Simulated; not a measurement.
**WH4+ (quartet): trial inputs and their diagnosis**

2 inputs are run for WH4+ (quartet) as typed; the log has to tell whether the result can be used and what must change.

The runs use an electronic-structure code, Gaussian basis; the settings change from run to run.

16 further runs of the same task are left out: 5 that didn't finish, 11 set aside as unsound or not needed.

## (1) The geometry

The geometry is a PBE0/def2-TZVP stationary point (not a proven minimum) of the parent state, kept for this charge and spin. No spin-orbit coupling is included. Elements past krypton take def2 core potentials.

5 atoms, charge 1, spin multiplicity 4.

Atoms are counted from 1 here; the program's logs count them from 0.

Bond lengths: W1–H2 1.704 Å, W1–H3 1.704 Å, W1–H4 1.704 Å, W1–H5 1.704 Å. Angles: H2–W1–H3 109.5°, H2–W1–H4 109.5°, H2–W1–H5 109.5°, H3–W1–H4 109.5°, H3–W1–H5 109.5°, H4–W1–H5 109.5°.

## (2) Input 1

File in.yaml:

```yaml
crystal:
  periodic: [false, false, false]
  atoms:
    - {symbol: W, position_ang: [0.000000, 0.000000, 0.000000]}
    - {symbol: H, position_ang: [0.982703, 0.985302, 0.983701]}
    - {symbol: H, position_ang: [-0.986103, -0.981502, 0.984097]}
    - {symbol: H, position_ang: [-0.981699, 0.982499, -0.987499]}
    - {symbol: H, position_ang: [0.985099, -0.986299, -0.980299]}
basis:
  gaussian: {orbitals: def2-SVP}
total_charge: 1
magnetization: {spin_polarized: false, initial_magnetization: 3}
correlation: {method: full_ci, electrons: outside_noble_gas}
```

Run with:

```sh
$ dft run in.yaml --threads 1 --pin off --events-out ev --progress --plain --max-ram 2393MiB
```

The program printed:

```text
Error: YAML parse error: error: line 13 column 23: unknown variant `full_ci`, expected one of mp2, rpa, ccsd, ccsd_t, bccd, bccd_t, ccsdt, ccsdt_q, ccsdt_q_b, ccsdtq, fci, sc_nevpt2, fic_nevpt4_sd, fic_mrcisd_q, fic_mrcisd_q_relaxed
  --> <input>:13:23
   |
11 | total_charge: 1
12 | magnetization: {spin_polarized: false, initial_magnetization: 3}
13 | correlation: {method: full_ci, electrons: outside_noble_gas}
   |                       ^ unknown variant `full_ci`, expected one of mp2, rpa, ccsd, ccsd_t, bccd, bccd_t, ccsdt, ccsdt_q, ccsdt_q_b, ccsdtq, fci, sc_nevpt2, fic_nevpt4_sd, fic_mrcisd_q, fic_mrcisd_q_relaxed
```

Run time: 0.03 s. Hardware: 1 thread of Intel Xeon Platinum 8259CL at 2.50GHz, shared host.

Diagnosis: The run was refused. The method's name isn't one that the program knows. Cure: name one from the list in the message.

## (3) Input 2

File in.yaml:

```yaml
crystal:
  periodic: [false, false, false]
  atoms:
    - {symbol: W, position_ang: [0.000000, 0.000000, 0.000000]}
    - {symbol: H, position_ang: [0.982703, 0.985302, 0.983701]}
    - {symbol: H, position_ang: [-0.986103, -0.981502, 0.984097]}
    - {symbol: H, position_ang: [-0.981699, 0.982499, -0.987499]}
    - {symbol: H, position_ang: [0.985099, -0.986299, -0.980299]}
basis:
  gaussian: {orbitals: def2-SVP}
total_charge: 1
magnetization: {spin_polarized: false, initial_magnetization: 3}
correlation: {active_space: {ras: {orbitals: [3, 3, 42], electrons: 10, max_holes: 2, max_particles: 2}, fixed_orbitals: true}}
scf: {lower_state_search: light}
```

Same command.

The program printed:

```text
Functional definition: HF
  name "HF"
  cite "Fock, Z. Phys. 61, 126 (1930) doi:10.1007/BF01340294"
  parent pbe
  exchange = exact_x
  correlation = 0
533 factors; integrals over basis functions are off by at most 8.1e-4 eV
mean field evaluation 1: about -1854.2488 eV, gradient 1.4e1 eV
mean field evaluation 2: about -1854.2520 eV, gradient 1.4e1 eV
mean field evaluation 4: about -1855.3753 eV, gradient 1.7e0 eV
mean field evaluation 8: about -1855.3981 eV, gradient 7.1e-4 eV
mean field evaluation 16: about -1855.3981 eV, gradient 1.9e-4 eV
mean field evaluation 32: about -1854.2488 eV, gradient 1.4e1 eV
mean field evaluation 64: about -1852.7935 eV, gradient 1.4e-1 eV
mean field evaluation 96: about -1853.4678 eV, gradient 3.1e0 eV
mean field evaluation 128: about -1855.0827 eV, gradient 5.6e-1 eV
mean field -1856.07837176 eV, -68.2096220669 hartree, gradient 7.2e-6 eV, S^2 3.750000; 15 other end points of the search recorded, 0 dependent functions left out
reference -1856.07837176 eV, -68.2096220669 hartree; 10, 7 occupied and 42, 45 virtual orbitals, 533 factors
Error: 10 electrons in 48 orbitals form no window around the highest filled level of the reference
```

Wall time 3.5 s (1 thread of Intel Xeon Platinum 8259CL at 2.50GHz, shared host).

Diagnosis: The run stopped with an error. The electron count of the restricted space is wrong. Fix: count the correlated electrons again.

## (4) How the runs ended

```tsv
input	level	ended	cause	time
1	'full_ci'/def2-SVP	refused	the method's name isn't one that the program knows	0.03 s
2	CISD/def2-SVP	stopped by an error	the electron count of the restricted space is wrong	3.5 s
```

1 refused, 1 stopped by an error.
